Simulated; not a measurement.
**MgGeH (quartet): one geometry, many settings at distance Mg2–H3 = 1.900 Å**

What do other methods and options give for MgGeH (quartet) at this geometry, and how long do they take?

Method: the settings change from run to run; program: unnamed code, Gaussian basis.

18 further runs of the same task are left out: 15 that didn't finish, 3 set aside as unsound or not needed.

### 1 The system

The geometry derives from a PBE0/def2-TZVP stationary point (not a proven minimum). One bond is set to the value named and the two fragments are kept rigid. No spin-orbit coupling is included. The filled d shell of Ge may be among the frozen orbitals whatever the setting's name suggests; the logs give the count.

3 atoms, charge 0, spin multiplicity 4.

Atoms are counted from 1 here; the program's logs count them from 0.

Bond lengths: Ge1–Mg2 2.553 Å, Mg2–H3 1.900 Å. Angles: Ge1–Mg2–H3 180.0°.

### 2 HF/6-31G*

File in.yaml:

```yaml
crystal:
  periodic: [false, false, false]
  atoms:
    - {symbol: Ge, position_ang: [0.000000, 0.000000, 2.335079]}
    - {symbol: Mg, position_ang: [0.000000, 0.000000, -0.217539]}
    - {symbol: H, position_ang: [0.000000, 0.000000, -2.117539]}
basis:
  gaussian: {orbitals: "6-31G*", fitting: {mean_field: def2-universal-jkfit}}
magnetization: {spin_polarized: true, initial_magnetization: 3}
hamiltonian: {xc: hf}
scf: {lower_state_search: off}
output: {forces: true, orbitals: {seedname: orbitals}}
```

The run is started by

```console
$ dft run in.yaml --threads 1 --pin off --events-out ev --progress --plain --max-ram 2393MiB
```

Standard output:

```text
Functional definition: HF
  name "HF"
  cite "Fock, Z. Phys. 61, 126 (1930) doi:10.1007/BF01340294"
  parent pbe
  exchange = exact_x
  correlation = 0
these checks for a lower state are left out or cut short: stability, starts, cluster_reference, orbital_swaps, neighbouring_geometries, increment
396 factors; integrals over basis functions are off by at most 2.6e-1 eV
mean field evaluation 1: about -61910.8443 eV, gradient 6.1e0 eV
mean field evaluation 2: about -61911.5597 eV, gradient 2.7e0 eV
mean field evaluation 4: about -61911.7751 eV, gradient 7.0e-1 eV
mean field evaluation 8: about -61911.8071 eV, gradient 5.6e-5 eV
mean field -61911.80714887 eV, -2275.2169473907 hartree, gradient 9.3e-7 eV, S^2 3.758935; 0 other end points of the search recorded, 0 dependent functions left out
the calculation of the forces begins
reference -61911.80714887 eV, -2275.2169473907 hartree; 24, 21 occupied and 32, 35 virtual orbitals, 396 factors
Total energy: -61911.80714887 eV, -2275.2169473907 hartree
Atom 0 at     0.000000     0.000000     2.335079 Å, force    -0.000000    -0.000000     0.095062 eV/Å
Atom 1 at     0.000000     0.000000    -0.217539 Å, force     0.000000     0.000000    -1.473411 eV/Å
Atom 2 at     0.000000     0.000000    -2.117539 Å, force    -0.000000    -0.000000     1.378350 eV/Å
Dipole moment:     0.000000     0.000000    -0.014804 e Å
Checks for a lower state left out: stability, starts, cluster_reference, orbital_swaps, neighbouring_geometries, increment
```

Wall time 0.54 s (1 thread of Arm Neoverse V1, shared host).

From the report: ⟨S²⟩ of the determinant 3.759 (pure quartet: 3.75).

### 3 NEVPT2(5,6)/6-31G

File in.yaml:

```yaml
crystal:
  periodic: [false, false, false]
  atoms:
    - {symbol: Ge, position_ang: [0.000000, 0.000000, 2.335079]}
    - {symbol: Mg, position_ang: [0.000000, 0.000000, -0.217539]}
    - {symbol: H, position_ang: [0.000000, 0.000000, -2.117539]}
basis:
  gaussian: {orbitals: 6-31G}
magnetization: {spin_polarized: false, initial_magnetization: 3}
correlation: {method: sc_nevpt2, electrons: outside_noble_gas, active_space: {window: {electrons: 5, orbitals: 6}}}
output: {forces: true}
```

The command is unchanged.

Standard output:

```text
Functional definition: HF
  name "HF"
  cite "Fock, Z. Phys. 61, 126 (1930) doi:10.1007/BF01340294"
  parent pbe
  exchange = exact_x
  correlation = 0
414 factors; integrals over basis functions are off by at most 3.3e-4 eV
mean field evaluation 1: about -61909.1711 eV, gradient 5.8e0 eV
mean field evaluation 2: about -61909.2082 eV, gradient 5.9e0 eV
mean field evaluation 4: about -61910.1819 eV, gradient 1.2e0 eV
mean field evaluation 8: about -61910.2233 eV, gradient 2.9e-1 eV
mean field evaluation 16: about -61910.2275 eV, gradient 2.5e-6 eV
mean field -61910.22751530 eV, -2275.1588969278 hartree, gradient 2.5e-6 eV, S^2 3.750000; 0 other end points of the search recorded, 0 dependent functions left out
reference -61910.22751530 eV, -2275.1588969278 hartree; 24, 21 occupied and 20, 23 virtual orbitals, 414 factors
state -61910.78941550 eV, -2275.1795463794 hartree
state -61910.78941550 eV, -2275.1795463794 hartree; corrected -61911.47666916 eV, -2275.2048024853 hartree
state -61910.56860807 eV, -2275.1714318561 hartree
state -61910.56860807 eV, -2275.1714318561 hartree; corrected -61911.36430075 eV, -2275.2006730225 hartree
state -61910.78941550 eV, -2275.1795463794 hartree; corrected -61911.47666916 eV, -2275.2048024853 hartree
the calculation of the forces begins
Total energy: -61911.47666916 eV, -2275.2048024853 hartree
Atom 0 at     0.000000     0.000000     2.335079 Å, force    -0.000000     0.000000     0.281155 eV/Å
Atom 1 at     0.000000     0.000000    -0.217539 Å, force     0.000000    -0.000000    -1.253958 eV/Å
Atom 2 at     0.000000     0.000000    -2.117539 Å, force    -0.000000     0.000000     0.972803 eV/Å
Dipole moment:     0.000000    -0.000000    -0.080261 e Å
```

Run time: 4.5 s. Hardware: 1 thread of Arm Neoverse V1, shared host.

From the report: 32 determinants; active occupations 1.95, 1.00, 1.00, 1.00, 0.04, 0.00.

### 4 CCSDT on UHF/6-31G

File in.yaml:

```yaml
crystal:
  periodic: [false, false, false]
  atoms:
    - {symbol: Ge, position_ang: [0.000000, 0.000000, 2.335079]}
    - {symbol: Mg, position_ang: [0.000000, 0.000000, -0.217539]}
    - {symbol: H, position_ang: [0.000000, 0.000000, -2.117539]}
basis:
  gaussian: {orbitals: 6-31G}
magnetization: {spin_polarized: true, initial_magnetization: 3}
correlation: {method: ccsdt, electrons: outside_noble_gas}
```

The command is unchanged.

Standard output:

```text
Functional definition: HF
  name "HF"
  cite "Fock, Z. Phys. 61, 126 (1930) doi:10.1007/BF01340294"
  parent pbe
  exchange = exact_x
  correlation = 0
715 factors; integrals over basis functions are off by at most 1.2e-7 eV
mean field evaluation 1: about -61909.2806 eV, gradient 5.8e0 eV
mean field evaluation 2: about -61909.3200 eV, gradient 5.8e0 eV
mean field evaluation 4: about -61910.1878 eV, gradient 1.3e0 eV
mean field evaluation 8: about -61910.2609 eV, gradient 2.5e-1 eV
mean field evaluation 16: about -61909.2806 eV, gradient 5.8e0 eV
mean field evaluation 32: about -61906.6910 eV, gradient 2.1e-1 eV
mean field evaluation 64: about -61906.6832 eV, gradient 4.3e-1 eV
mean field evaluation 96: about -61905.1370 eV, gradient 1.7e-3 eV
mean field -61910.26668339 eV, -2275.1603363286 hartree, gradient 1.6e-6 eV, S^2 3.758944; 0 other end points of the search recorded, 0 dependent functions left out
19 core orbitals not correlated: weight in the atoms' cores, before any rotation towards them, 0.999 or more for the frozen orbitals, at most 0.000 for the correlated occupied ones
reference -61910.26668339 eV, -2275.1603363286 hartree; 5, 2 occupied and 20, 23 virtual orbitals, 715 factors
second order -1.01973458 eV of doubles, -0.00000000 eV of singles
cycle   1  -1.29393834 eV  change   -2.7e-1 eV  update   6.3e-2
cycle   2  -1.50025451 eV  change   -2.1e-1 eV  update   3.4e-2
cycle   3  -1.52350084 eV  change   -2.3e-2 eV  update   1.3e-2
cycle   4  -1.52950645 eV  change   -6.0e-3 eV  update   6.9e-3
cycle   5  -1.53151713 eV  change   -2.0e-3 eV  update   2.9e-3
cycle   6  -1.53169454 eV  change   -1.8e-4 eV  update   1.5e-3
cycle   7  -1.53178954 eV  change   -9.5e-5 eV  update   7.8e-4
cycle   8  -1.53209371 eV  change   -3.0e-4 eV  update   4.1e-4
cycle   9  -1.53207740 eV  change    1.6e-5 eV  update   1.8e-4
cycle  10  -1.53203976 eV  change    3.8e-5 eV  update   8.1e-5
cycle  11  -1.53203929 eV  change    4.7e-7 eV  update   3.8e-5
cycle  12  -1.53204837 eV  change   -9.1e-6 eV  update   1.7e-5
cycle  13  -1.53205509 eV  change   -6.7e-6 eV  update   8.8e-6
cycle  14  -1.53205075 eV  change    4.3e-6 eV  update   4.5e-6
cycle  15  -1.53204775 eV  change    3.0e-6 eV  update   2.0e-6
cycle  16  -1.53204720 eV  change    5.4e-7 eV  update   9.7e-7
cycle  17  -1.53204752 eV  change   -3.1e-7 eV  update   5.0e-7
Total energy: -61911.79873090 eV, -2275.2166380363 hartree
```

Wall time 3 s (1 thread of Arm Neoverse V1, shared host).

From the report: ⟨S²⟩ of the determinant 3.759 (pure quartet: 3.75); correlation -1.5320 eV; T1 0.026; largest double amplitude 0.06.

### 5 MP2 on ROHF/def2-SVP

File in.yaml:

```yaml
crystal:
  periodic: [false, false, false]
  atoms:
    - {symbol: Ge, position_ang: [0.000000, 0.000000, 2.335079]}
    - {symbol: Mg, position_ang: [0.000000, 0.000000, -0.217539]}
    - {symbol: H, position_ang: [0.000000, 0.000000, -2.117539]}
basis:
  gaussian: {orbitals: def2-SVP}
magnetization: {spin_polarized: false, initial_magnetization: 3}
correlation: {method: mp2, electrons: outside_noble_gas}
```

Launched as before.

Standard output:

```text
Functional definition: HF
  name "HF"
  cite "Fock, Z. Phys. 61, 126 (1930) doi:10.1007/BF01340294"
  parent pbe
  exchange = exact_x
  correlation = 0
511 factors; integrals over basis functions are off by at most 5.0e-4 eV
mean field evaluation 1: about -61909.7341 eV, gradient 6.0e0 eV
mean field evaluation 2: about -61909.7740 eV, gradient 6.0e0 eV
mean field evaluation 4: about -61910.6801 eV, gradient 1.2e0 eV
mean field evaluation 8: about -61910.6986 eV, gradient 1.3e-1 eV
mean field evaluation 16: about -61910.7000 eV, gradient 1.3e-6 eV
mean field -61910.69998324 eV, -2275.1762598043 hartree, gradient 1.3e-6 eV, S^2 3.750000; 0 other end points of the search recorded, 0 dependent functions left out
19 core orbitals not correlated: weight in the atoms' cores, before any rotation towards them, 1.000 or more for the frozen orbitals, at most 0.000 for the correlated occupied ones
reference -61910.69998324 eV, -2275.1762598043 hartree; 5, 2 occupied and 31, 34 virtual orbitals, 511 factors
second order -2.17710453 eV of doubles, -0.01370613 eV of singles
Total energy: -61912.89079389 eV, -2275.2567706109 hartree
```

Wall time 0.97 s (1 thread of Arm Neoverse V1, shared host).

### 6 MRCISD+Q(relaxed)(5,8)/6-31G

in.yaml: that of step 5 with these lines changed.

```diff
@@ -7,4 +7,5 @@
 basis:
-  gaussian: {orbitals: def2-SVP}
+  gaussian: {orbitals: 6-31G}
 magnetization: {spin_polarized: false, initial_magnetization: 3}
-correlation: {method: mp2, electrons: outside_noble_gas}
+correlation: {method: fic_mrcisd_q_relaxed, electrons: outside_noble_gas, active_space: {window: {electrons: 5, orbitals: 8}}}
+scf: {lower_state_search: off}
```

Same command.

Standard output:

```text
Functional definition: HF
  name "HF"
  cite "Fock, Z. Phys. 61, 126 (1930) doi:10.1007/BF01340294"
  parent pbe
  exchange = exact_x
  correlation = 0
these checks for a lower state are left out or cut short: stability, starts, cluster_reference, orbital_swaps, neighbouring_geometries, increment
414 factors; integrals over basis functions are off by at most 3.3e-4 eV
mean field evaluation 1: about -61909.1711 eV, gradient 5.8e0 eV
mean field evaluation 2: about -61909.2082 eV, gradient 5.9e0 eV
mean field evaluation 4: about -61910.1819 eV, gradient 1.2e0 eV
mean field evaluation 8: about -61910.2233 eV, gradient 2.9e-1 eV
mean field evaluation 16: about -61910.2275 eV, gradient 2.5e-6 eV
mean field -61910.22751530 eV, -2275.1588969278 hartree, gradient 2.5e-6 eV, S^2 3.750000; 0 other end points of the search recorded, 0 dependent functions left out
reference -61910.22751530 eV, -2275.1588969278 hartree; 24, 21 occupied and 20, 23 virtual orbitals, 414 factors
state -61910.89586173 eV, -2275.1834582063 hartree
contracted CI cycle   1: correlation 0.00000000 eV, 0.0000000000 hartree, residual 5.76e0 eV
contracted CI cycle   2: correlation -0.82671571 eV, -0.0303812419 hartree, residual 1.37e0 eV
contracted CI cycle   3: correlation -0.87149037 eV, -0.0320266802 hartree, residual 4.73e-1 eV
contracted CI cycle   4: correlation -0.87759770 eV, -0.0322511205 hartree, residual 2.04e-1 eV
contracted CI cycle   5: correlation -0.87883826 eV, -0.0322967102 hartree, residual 9.36e-2 eV
contracted CI cycle   6: correlation -0.87909680 eV, -0.0323062116 hartree, residual 4.72e-2 eV
contracted CI cycle   7: correlation -0.87916702 eV, -0.0323087919 hartree, residual 2.52e-2 eV
contracted CI cycle   8: correlation -0.87918520 eV, -0.0323094601 hartree, residual 1.15e-2 eV
contracted CI cycle   9: correlation -0.87918909 eV, -0.0323096032 hartree, residual 5.73e-3 eV
contracted CI cycle  10: correlation -0.87919021 eV, -0.0323096441 hartree, residual 3.01e-3 eV
contracted CI cycle  11: correlation -0.87919046 eV, -0.0323096536 hartree, residual 1.30e-3 eV
state -61910.89586173 eV, -2275.1834582063 hartree; corrected -61911.80637558 eV, -2275.2169189731 hartree
Total energy: -61911.80637558 eV, -2275.2169189731 hartree
Checks for a lower state left out: stability, starts, cluster_reference, orbital_swaps, neighbouring_geometries, increment
```

It took 3.9 s on 1 thread of Arm Neoverse V1, shared host.

From the report: 160 determinants; active occupations 1.95, 1.00, 0.99, 0.99, 0.05, 0.01, 0.01, 0.00.

[end of part 1 of 2]
